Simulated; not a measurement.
# YN: biaxial against axial strain

The task, for YN: strain the cell in the xy plane and along z independently.

Computed with an electronic-structure code (DFT PBE, scalar-relativistic, plane waves, PAW, unless a step's input says otherwise).

### Step 1. The starting structure

Symmetry: Fm-3m, No. 225, cubic system. Conventional cell: a = 4.877 Å, b = 4.877 Å, c = 4.877 Å, α = 90.00°, β = 90.00°, γ = 90.00°. Around Y (site symmetry m-3m) lie 6 N at 2.44 Å. Around N (site symmetry m-3m) lie 6 Y at 2.44 Å.

As a file:

```
Y N
1.0
     0.00000    2.43850    2.43850
     2.43850    0.00000    2.43850
     2.43850    2.43850    0.00000
Y N
1 1
Direct
  0.00000 0.00000 0.00000
  0.50000 0.50000 0.50000
```

The cell is taken as given, not relaxed at this level.

### Step 2. Zero of energy

The reference gives a free energy of -4236.0763 eV, pressure 2.93 GPa, largest force 0.000 eV/Å and gap on the mesh 0.18 eV. It was computed beforehand with the settings of the runs below.

### Step 3. Setting up biaxial against axial strain

The cell is strained by p along both x and y and by q along z, with fractional coordinates fixed.

### Step 4. At p = -0.030, q = -0.030

The input, input.yaml:

```yaml
crystal:
  lattice:
    - [0.0, 2.365345, 2.365345]
    - [2.365345, 0.0, 2.365345]
    - [2.365345, 2.365345, 0.0]
  atoms:
    - { symbol: "Y", position: [0.0, 0.0, 0.0] }
    - { symbol: "N", position: [0.5, 0.5, 0.5] }
basis:
  ecutwfc: 420
kpoints:
  mp_grid: { grid: [12, 12, 12] }
hamiltonian:
  xc: pbe
scf:
  occupations: { method: gaussian, width: 0.03 }
output:
  forces: true
  stress: true
  eigenvalues: true
```

Started as:

```sh
dft run input.yaml --threads 1 --pin off --max-ram 2560MiB --backend cpu --events-out ev --progress --plain --runs-dir out
```

The program printed, cut to the lines that bear on the results:

```text
Warning: RAYON_NUM_THREADS=1 ignored (pool sized by the plan → 1); use --threads N
[...]
Pseudopotentials: kind: paw
Pseudopotential: Y, paw, valence charge 11, recommended cutoff 420 eV (normal), Y.paw
Pseudopotential: N, paw, valence charge 5, recommended cutoff 420 eV (normal), N.paw
Functional definition: PBE
[...]
Crystal: 2 atoms, lattice volume = 26.468 Å³
Basis set: ecut = 420 eV, 531 PW (Γ), exchange–correlation on 48×48×48 points (8 copies of the dense FFT grid, shifted against one another)
Bands: 12, of which v1, the nominal top of the filled ones, is band 8 counted from 1 (7 counted from 0)
Symmetry: 48 space group operations
Space group: Fm-3m (ITA 225), of the structure as read, at distance tolerance 3.0e-5 Å
[...]
SCF converged after 6 iterations
Free energy (F): -4235.891609 eV
[...]
E sigma→0 (E₀):  -4235.891579 eV
Entropy (-TS):   -0.000059 eV (-0.029 meV/atom)
Fermi energy:    13.402027 eV
[...]
--- Forces (eV/Å), atoms counted from 1 ---
  atom   1  Y     -0.00000000    -0.00000000    -0.00000000
  atom   2  N      0.00000000    -0.00000000    -0.00000000
[...]
--- Stress (GPa, compression-positive) ---
       21.839241       0.000000      -0.000000
        0.000000      21.839241       0.000000
        0.000000       0.000000      21.839241
  P = ⅓ Tr σ = 21.8392 GPa (218.392 kbar)
--- Band table (eV; the first three rows and the last of 72) ---
  k-point 0: bands = ["-26.9784", "-6.5308", "-6.5308", "-6.5308", "0.2787", "13.4007", "13.4007", "13.4007", "16.6923", "16.6923", "16.6923", "18.5332"]
[...]
```

It took 1.5 s on 1 thread of Arm Neoverse V1, shared host; peak memory 0.29 GiB.

### Step 5. At p = -0.030, q = 0.000

input.yaml: that of step 4 with these lines changed.

```diff
@@ -2,4 +2,4 @@
   lattice:
-    - [0.0, 2.365345, 2.365345]
-    - [2.365345, 0.0, 2.365345]
+    - [0.0, 2.365345, 2.4385]
+    - [2.365345, 0.0, 2.4385]
     - [2.365345, 2.365345, 0.0]
```

Started as:

```sh
dft run input.yaml --threads 1 --pin off --max-ram 2560MiB --backend cpu --events-out ev --progress --plain --runs-dir out
```

The program printed, cut to the lines that bear on the results:

```text
[...]
SCF converged after 6 iterations
Free energy (F): -4235.967020 eV
[...]
E sigma→0 (E₀):  -4235.967002 eV
Entropy (-TS):   -0.000038 eV (-0.019 meV/atom)
Fermi energy:    12.993658 eV
[...]
--- Forces (eV/Å), atoms counted from 1 ---
  atom   1  Y     -0.00000000     0.00000000    -0.00000000
  atom   2  N      0.00000000     0.00000000     0.00000000
[...]
--- Stress (GPa, compression-positive) ---
       18.531559       0.000000       0.000000
        0.000000      18.531559       0.000000
        0.000000       0.000000       8.423747
  P = ⅓ Tr σ = 15.1623 GPa (151.623 kbar)
--- Band table (eV; the first three rows and the last of 163) ---
  k-point 0: bands = ["-27.5525", "-7.1569", "-7.1353", "-7.1353", "-0.1087", "12.8422", "12.9998", "12.9998", "16.0062", "16.2985", "16.2985", "17.4421"]
[...]
```

It took 3 s on 1 thread of Arm Neoverse V1, shared host; peak memory 0.33 GiB.

### Step 6. Point p = -0.030, q = 0.030

input.yaml: that of step 5 with these lines changed.

```diff
@@ -2,4 +2,4 @@
   lattice:
-    - [0.0, 2.365345, 2.4385]
-    - [2.365345, 0.0, 2.4385]
+    - [0.0, 2.365345, 2.511655]
+    - [2.365345, 0.0, 2.511655]
     - [2.365345, 2.365345, 0.0]
```

Started as:

```sh
dft run input.yaml --threads 1 --pin off --max-ram 2560MiB --backend cpu --events-out ev --progress --plain --runs-dir out
```

The program printed, cut to the lines that bear on the results:

```text
[...]
SCF converged after 6 iterations
Free energy (F): -4235.984455 eV
[...]
E sigma→0 (E₀):  -4235.984436 eV
Entropy (-TS):   -0.000038 eV (-0.019 meV/atom)
Fermi energy:    12.608488 eV
[...]
--- Forces (eV/Å), atoms counted from 1 ---
  atom   1  Y     -0.00000000     0.00000000    -0.00000000
  atom   2  N      0.00000000    -0.00000000     0.00000000
[...]
--- Stress (GPa, compression-positive) ---
       15.603204       0.000000       0.000000
        0.000000      15.603204       0.000000
        0.000000       0.000000      -1.026105
  P = ⅓ Tr σ = 10.0601 GPa (100.601 kbar)
--- Band table (eV; the first three rows and the last of 163) ---
  k-point 0: bands = ["-28.0929", "-7.7550", "-7.6979", "-7.6979", "-0.4734", "12.3405", "12.6126", "12.6126", "15.3707", "15.9329", "15.9329", "16.3282"]
[...]
```

Wall time 3.1 s (1 thread of Arm Neoverse V1, shared host); peak memory 0.33 GiB.

### Step 7. At p = 0.000, q = -0.030

input.yaml: that of step 6 with these lines changed.

```diff
@@ -2,5 +2,5 @@
   lattice:
-    - [0.0, 2.365345, 2.511655]
-    - [2.365345, 0.0, 2.511655]
-    - [2.365345, 2.365345, 0.0]
+    - [0.0, 2.4385, 2.365345]
+    - [2.4385, 0.0, 2.365345]
+    - [2.4385, 2.4385, 0.0]
   atoms:
```

Started as:

```sh
dft run input.yaml --threads 1 --pin off --max-ram 2560MiB --backend cpu --events-out ev --progress --plain --runs-dir out
```

The program printed, cut to the lines that bear on the results:

```text
[...]
SCF converged after 6 iterations
Free energy (F): -4236.028905 eV
[...]
E sigma→0 (E₀):  -4236.028899 eV
Entropy (-TS):   -0.000012 eV (-0.006 meV/atom)
Fermi energy:    12.588739 eV
[...]
--- Forces (eV/Å), atoms counted from 1 ---
  atom   1  Y     -0.00000000     0.00000000     0.00000000
  atom   2  N      0.00000000     0.00000000    -0.00000000
[...]
--- Stress (GPa, compression-positive) ---
        5.682882       0.000000       0.000000
        0.000000       5.682882       0.000000
        0.000000       0.000000      15.220793
  P = ⅓ Tr σ = 8.8622 GPa (88.622 kbar)
--- Band table (eV; the first three rows and the last of 163) ---
  k-point 0: bands = ["-28.1234", "-7.7508", "-7.7508", "-7.7336", "-0.4802", "12.4515", "12.4515", "12.6095", "15.6214", "15.6214", "15.8973", "16.8343"]
[...]
```

Wall time 3 s (1 thread of Arm Neoverse V1, shared host); peak memory 0.33 GiB.

### Step 8. At p = 0.000, q = 0.030

input.yaml: that of step 7 with these lines changed.

```diff
@@ -2,4 +2,4 @@
   lattice:
-    - [0.0, 2.4385, 2.365345]
-    - [2.4385, 0.0, 2.365345]
+    - [0.0, 2.4385, 2.511655]
+    - [2.4385, 0.0, 2.511655]
     - [2.4385, 2.4385, 0.0]
@@ -20 +20,5 @@
   eigenvalues: true
+  write_density: true
+  write_potential: true
+  elf: true
+  volumetric_format: npy
```

Started as:

```sh
dft run input.yaml --threads 1 --pin off --max-ram 2560MiB --backend cpu --events-out ev --progress --plain --runs-dir out
```

The program printed, cut to the lines that bear on the results:

```text
[...]
SCF converged after 6 iterations
Free energy (F): -4236.067516 eV
[...]
E sigma→0 (E₀):  -4236.067516 eV
Entropy (-TS):   -0.000000 eV (-0.000 meV/atom)
Fermi energy:    11.787477 eV
[...]
--- Forces (eV/Å), atoms counted from 1 ---
  atom   1  Y      0.00000000     0.00000000     0.00000000
  atom   2  N      0.00000000    -0.00000000    -0.00000000
[...]
--- Stress (GPa, compression-positive) ---
        0.485973       0.000000      -0.000000
        0.000000       0.485973      -0.000000
       -0.000000      -0.000000      -5.615267
  P = ⅓ Tr σ = -1.5478 GPa (-15.478 kbar)
--- Band table (eV; the first three rows and the last of 163) ---
  k-point 0: bands = ["-29.2247", "-8.9177", "-8.8863", "-8.8863", "-1.1722", "11.5883", "11.7032", "11.7032", "14.6104", "14.8653", "14.8653", "15.4697"]
[...]
```

It took 4.2 s on 1 thread of Arm Neoverse V1, shared host; peak memory 0.33 GiB.

Axes a, b and c in the maps are those of this run's conventional cell (a, b, c = 3.449, 3.449, 5.023 Å).

Density in a lattice plane of the grid's cell (edges 3.45 and 5.02 Å, at 0.000 of the third edge), which holds Y and N.

Ten even steps from ' ' (0.06 e/Å³) to '@' (3.61 e/Å³):
```
@@@@%%++::              ::++%%@@
%%%%**--..              ..--**%%
==--::..                  ..::--
....                          ..
                                
..                              
::::..                      ..::
++++--..                  ..--++
@@%%**--..              ..--**%%
@@@@##--..              ..--##@@
@@%%**--..              ..--**%%
++++--..                  ..--++
::::..                      ..::
..                              
                                
....                          ..
==--::..                  ..::--
%%%%**--..              ..--**%%
@@@@%%++::              ::++%%@@
%%@@@@**::              ::**@@@@
```
Columns run along the first of these edges and rows up along the second, over one cell in 16 and 20 even steps from the bottom left corner. Atoms in the plane (fractional): Y at (0.00, 0.00), N at (0.00, 0.50).

ELF in the same plane.

Ten even steps from ' ' (0.01) to '@' (0.84):
```
**%%@@@@##::          ::##@@@@%%
@@@@@@%%++..          ..++%%@@@@
@@@@%%++::              ::++%%@@
====--..        ..        ..--==
::::..........................::
****++++==--..........--==++++**
@@@@@@%%##++::..  ..::++##%%@@@@
%%@@@@@@%%**--..  ..--**%%@@@@@@
--++%%@@@@##==..  ..==##@@@@%%++
  ::##@@@@##==..  ..==##@@@@##::
--++%%@@@@##==..  ..==##@@@@%%++
%%@@@@@@%%**--..  ..--**%%@@@@@@
@@@@@@%%##++::..  ..::++##%%@@@@
****++++==--..........--==++++**
::::..........................::
====--..        ..        ..--==
@@@@%%++::              ::++%%@@
@@@@@@%%++..          ..++%%@@@@
**%%@@@@##::          ::##@@@@%%
--**@@@@%%--          --%%@@@@**
```
Columns run along the first of these edges and rows up along the second, over one cell in 16 and 20 even steps from the bottom left corner. Atoms in the plane (fractional): Y at (0.00, 0.00), N at (0.00, 0.50).

Both are smooth fields of the valence electrons: close to the nuclei they are not physical.

Outside the cores ELF peaks at 0.83 in the shell around N, 0.7 Å from N.

### Step 9. Point p = 0.030, q = -0.030

The input, input.yaml:

```yaml
crystal:
  lattice:
    - [0.0, 2.511655, 2.365345]
    - [2.511655, 0.0, 2.365345]
    - [2.511655, 2.511655, 0.0]
  atoms:
    - { symbol: "Y", position: [0.0, 0.0, 0.0] }
    - { symbol: "N", position: [0.5, 0.5, 0.5] }
basis:
  ecutwfc: 420
kpoints:
  mp_grid: { grid: [12, 12, 12] }
hamiltonian:
  xc: pbe
scf:
  occupations: { method: gaussian, width: 0.03 }
output:
  forces: true
  stress: true
  eigenvalues: true
```

Started as:

```sh
dft run input.yaml --threads 1 --pin off --max-ram 2560MiB --backend cpu --events-out ev --progress --plain --runs-dir out
```

The program printed, cut to the lines that bear on the results:

```text
Warning: RAYON_NUM_THREADS=1 ignored (pool sized by the plan → 1); use --threads N
[...]
[... 4 set-up lines as earlier in the session ...]
[...]
Crystal: 2 atoms, lattice volume = 29.843 Å³
[...]
  atom   1  Y     -0.00000000     0.00000000     0.00000000
  atom   2  N      0.00000000     0.00000000    -0.00000000
[...]
--- Stress (GPa, compression-positive) ---
       -5.347516       0.000000       0.000000
        0.000000      -5.347516       0.000000
        0.000000       0.000000       9.381426
  P = ⅓ Tr σ = -0.4379 GPa (-4.379 kbar)
--- Band table (eV; the first three rows and the last of 163) ---
  k-point 0: bands = ["-29.1925", "-8.8824", "-8.8824", "-8.8396", "-1.1680", "11.5909", "11.5909", "11.8626", "14.6460", "14.6460", "15.1460", "15.2491"]
[...]
```

It took 3.1 s on 1 thread of Arm Neoverse V1, shared host; peak memory 0.33 GiB.

### Step 10. At p = 0.030, q = 0.000

input.yaml: that of step 9 with these lines changed.

```diff
@@ -2,4 +2,4 @@
   lattice:
-    - [0.0, 2.511655, 2.365345]
-    - [2.511655, 0.0, 2.365345]
+    - [0.0, 2.511655, 2.4385]
+    - [2.511655, 0.0, 2.4385]
     - [2.511655, 2.511655, 0.0]
```

Started as:

```sh
dft run input.yaml --threads 1 --pin off --max-ram 2560MiB --backend cpu --events-out ev --progress --plain --runs-dir out
```

The program printed, cut to the lines that bear on the results:

```text
Warning: RAYON_NUM_THREADS=1 ignored (pool sized by the plan → 1); use --threads N
[...]
[... 4 set-up lines as earlier in the session ...]
[...]
Crystal: 2 atoms, lattice volume = 30.766 Å³
[...]
  atom   1  Y     -0.00000000     0.00000000    -0.00000000
  atom   2  N      0.00000000    -0.00000000     0.00000000
[...]
--- Stress (GPa, compression-positive) ---
       -7.667705       0.000000       0.000000
        0.000000      -7.667705       0.000000
        0.000000       0.000000      -1.958494
  P = ⅓ Tr σ = -5.7646 GPa (-57.646 kbar)
--- Band table (eV; the first three rows and the last of 163) ---
  k-point 0: bands = ["-29.7546", "-9.4563", "-9.4563", "-9.4279", "-1.4958", "11.2291", "11.2291", "11.3428", "14.2546", "14.2546", "14.4948", "14.8633"]
[...]
```

Wall time 3.1 s (1 thread of Arm Neoverse V1, shared host); peak memory 0.33 GiB.

### Step 11. At p = 0.030, q = 0.030

input.yaml: that of step 10 with these lines changed.

```diff
@@ -2,4 +2,4 @@
   lattice:
-    - [0.0, 2.511655, 2.4385]
-    - [2.511655, 0.0, 2.4385]
+    - [0.0, 2.511655, 2.511655]
+    - [2.511655, 0.0, 2.511655]
     - [2.511655, 2.511655, 0.0]
```

Started as:

```sh
dft run input.yaml --threads 1 --pin off --max-ram 2560MiB --backend cpu --events-out ev --progress --plain --runs-dir out
```

The program printed, cut to the lines that bear on the results:

```text
[...]
SCF converged after 6 iterations
Free energy (F): -4236.010806 eV
[...]
E sigma→0 (E₀):  -4236.010806 eV
Fermi energy:    11.038133 eV
[...]
--- Forces (eV/Å), atoms counted from 1 ---
  atom   1  Y     -0.00000000     0.00000000     0.00000000
  atom   2  N      0.00000000    -0.00000000     0.00000000
[...]
--- Stress (GPa, compression-positive) ---
       -9.729997       0.000000       0.000000
       -0.000000      -9.729997      -0.000000
       -0.000000      -0.000000      -9.729997
  P = ⅓ Tr σ = -9.7300 GPa (-97.300 kbar)
--- Band table (eV; the first three rows and the last of 72) ---
  k-point 0: bands = ["-30.2815", "-9.9899", "-9.9899", "-9.9899", "-1.8067", "10.8788", "10.8788", "10.8788", "13.8918", "13.8918", "13.8918", "14.3335"]
[...]
```

Wall time 1.6 s (1 thread of Arm Neoverse V1, shared host); peak memory 0.3 GiB.

### Step 12. p = -0.030, q = -0.015

input.yaml: that of step 11 with these lines changed.

```diff
@@ -2,5 +2,5 @@
   lattice:
-    - [0.0, 2.511655, 2.511655]
-    - [2.511655, 0.0, 2.511655]
-    - [2.511655, 2.511655, 0.0]
+    - [0.0, 2.365345, 2.4019225]
+    - [2.365345, 0.0, 2.4019225]
+    - [2.365345, 2.365345, 0.0]
   atoms:
```

Started as:

```sh
dft run input.yaml --threads 1 --pin off --max-ram 2560MiB --backend cpu --events-out ev --progress --plain --runs-dir out
```

The program printed, cut to the lines that bear on the results:

```text
Warning: RAYON_NUM_THREADS=1 ignored (pool sized by the plan → 1); use --threads N
[...]
[... 4 set-up lines as earlier in the session ...]
[...]
Crystal: 2 atoms, lattice volume = 26.877 Å³
[...]
  atom   1  Y     -0.00000000     0.00000000     0.00000000
  atom   2  N      0.00000000     0.00000000     0.00000000
[...]
--- Stress (GPa, compression-positive) ---
       20.135313       0.000000       0.000000
        0.000000      20.135313       0.000000
        0.000000       0.000000      14.570689
  P = ⅓ Tr σ = 18.2804 GPa (182.804 kbar)
--- Band table (eV; the first three rows and the last of 163) ---
  k-point 0: bands = ["-27.2698", "-6.8471", "-6.8386", "-6.8386", "0.0821", "13.1137", "13.1988", "13.1988", "16.3425", "16.4917", "16.4917", "18.0232"]
[...]
```

Wall time 3 s (1 thread of Arm Neoverse V1, shared host); peak memory 0.33 GiB.

### Step 13. Point p = -0.030, q = 0.015

input.yaml: that of step 12 with these lines changed.

```diff
@@ -2,4 +2,4 @@
   lattice:
-    - [0.0, 2.365345, 2.4019225]
-    - [2.365345, 0.0, 2.4019225]
+    - [0.0, 2.365345, 2.4750775]
+    - [2.365345, 0.0, 2.4750775]
     - [2.365345, 2.365345, 0.0]
```

Started as:

```sh
dft run input.yaml --threads 1 --pin off --max-ram 2560MiB --backend cpu --events-out ev --progress --plain --runs-dir out
```

The program printed, cut to the lines that bear on the results:

```text
[...]
SCF converged after 6 iterations
Free energy (F): -4235.981759 eV
[...]
E sigma→0 (E₀):  -4235.981740 eV
Entropy (-TS):   -0.000038 eV (-0.019 meV/atom)
Fermi energy:    12.798287 eV
[...]
--- Forces (eV/Å), atoms counted from 1 ---
  atom   1  Y     -0.00000000     0.00000000     0.00000000
  atom   2  N      0.00000000     0.00000000     0.00000000
[...]
--- Stress (GPa, compression-positive) ---
       17.021766       0.000000       0.000000
        0.000000      17.021766       0.000000
        0.000000       0.000000       3.270389
  P = ⅓ Tr σ = 12.4380 GPa (124.380 kbar)
--- Band table (eV; the first three rows and the last of 163) ---
  k-point 0: bands = ["-27.8268", "-7.4596", "-7.4215", "-7.4215", "-0.2938", "12.5849", "12.8045", "12.8045", "15.6825", "16.1124", "16.1124", "16.8733"]
[...]
```

It took 3.1 s on 1 thread of Arm Neoverse V1, shared host; peak memory 0.33 GiB.

### Step 14. Point p = -0.015, q = -0.030

input.yaml: that of step 13 with these lines changed.

```diff
@@ -2,5 +2,5 @@
   lattice:
-    - [0.0, 2.365345, 2.4750775]
-    - [2.365345, 0.0, 2.4750775]
-    - [2.365345, 2.365345, 0.0]
+    - [0.0, 2.4019225, 2.365345]
+    - [2.4019225, 0.0, 2.365345]
+    - [2.4019225, 2.4019225, 0.0]
   atoms:
```

Started as:

```sh
dft run input.yaml --threads 1 --pin off --max-ram 2560MiB --backend cpu --events-out ev --progress --plain --runs-dir out
```

The program printed, cut to the lines that bear on the results:

```text
[...]
SCF converged after 6 iterations
Free energy (F): -4235.980656 eV
[...]
E sigma→0 (E₀):  -4235.980646 eV
Entropy (-TS):   -0.000021 eV (-0.010 meV/atom)
Fermi energy:    12.986806 eV
[...]
--- Forces (eV/Å), atoms counted from 1 ---
  atom   1  Y      0.00000000     0.00000000    -0.00000000
  atom   2  N      0.00000000     0.00000000     0.00000000
[...]
--- Stress (GPa, compression-positive) ---
       13.023954       0.000000       0.000000
        0.000000      13.023954       0.000000
        0.000000       0.000000      18.428264
  P = ⅓ Tr σ = 14.8254 GPa (148.254 kbar)
--- Band table (eV; the first three rows and the last of 163) ---
  k-point 0: bands = ["-27.5606", "-7.1523", "-7.1523", "-7.1450", "-0.1101", "12.9145", "12.9145", "12.9996", "16.1441", "16.1441", "16.2891", "17.6846"]
[...]
```

Wall time 3 s (1 thread of Arm Neoverse V1, shared host); peak memory 0.33 GiB.

### Step 15. p = -0.015, q = 0.000

input.yaml: that of step 14 with these lines changed.

```diff
@@ -2,4 +2,4 @@
   lattice:
-    - [0.0, 2.4019225, 2.365345]
-    - [2.4019225, 0.0, 2.365345]
+    - [0.0, 2.4019225, 2.4385]
+    - [2.4019225, 0.0, 2.4385]
     - [2.4019225, 2.4019225, 0.0]
```

Started as:

```sh
dft run input.yaml --threads 1 --pin off --max-ram 2560MiB --backend cpu --events-out ev --progress --plain --runs-dir out
```

The program printed, cut to the lines that bear on the results:

```text
[...]
SCF converged after 6 iterations
Free energy (F): -4236.042049 eV
[...]
E sigma→0 (E₀):  -4236.042047 eV
Entropy (-TS):   -0.000005 eV (-0.002 meV/atom)
Fermi energy:    12.568118 eV
[...]
--- Forces (eV/Å), atoms counted from 1 ---
  atom   1  Y     -0.00000000     0.00000000     0.00000000
  atom   2  N      0.00000000     0.00000000     0.00000000
[...]
--- Stress (GPa, compression-positive) ---
       10.011814       0.000000       0.000000
        0.000000      10.011814       0.000000
        0.000000       0.000000       5.600652
  P = ⅓ Tr σ = 8.5414 GPa (85.414 kbar)
--- Band table (eV; the first three rows and the last of 163) ---
  k-point 0: bands = ["-28.1318", "-7.7605", "-7.7486", "-7.7486", "-0.4809", "12.4517", "12.5245", "12.5245", "15.6120", "15.7511", "15.7511", "16.9508"]
[...]
```

It took 3.2 s on 1 thread of Arm Neoverse V1, shared host; peak memory 0.33 GiB.

### Step 16. p = -0.015, q = 0.030

input.yaml: that of step 15 with these lines changed.

```diff
@@ -2,4 +2,4 @@
   lattice:
-    - [0.0, 2.4019225, 2.4385]
-    - [2.4019225, 0.0, 2.4385]
+    - [0.0, 2.4019225, 2.511655]
+    - [2.4019225, 0.0, 2.511655]
     - [2.4019225, 2.4019225, 0.0]
```

Started as:

```sh
dft run input.yaml --threads 1 --pin off --max-ram 2560MiB --backend cpu --events-out ev --progress --plain --runs-dir out
```

The program printed, cut to the lines that bear on the results:

```text
Warning: RAYON_NUM_THREADS=1 ignored (pool sized by the plan → 1); use --threads N
[...]
[... 4 set-up lines as earlier in the session ...]
[...]
Crystal: 2 atoms, lattice volume = 28.981 Å³
[...]
  atom   1  Y     -0.00000000     0.00000000     0.00000000
  atom   2  N      0.00000000    -0.00000000     0.00000000
[...]
--- Stress (GPa, compression-positive) ---
        7.339513       0.000000       0.000000
        0.000000       7.339513       0.000000
        0.000000       0.000000      -3.377093
  P = ⅓ Tr σ = 3.7673 GPa (37.673 kbar)
--- Band table (eV; the first three rows and the last of 163) ---
  k-point 0: bands = ["-28.6685", "-8.3484", "-8.3032", "-8.3032", "-0.8311", "11.9593", "12.1468", "12.1468", "14.9851", "15.3865", "15.3865", "15.9266"]
[...]
```

Run time: 3.2 s. Hardware: 1 thread of Arm Neoverse V1, shared host; peak memory 0.33 GiB.

(Part 1 of 2 ends here.)
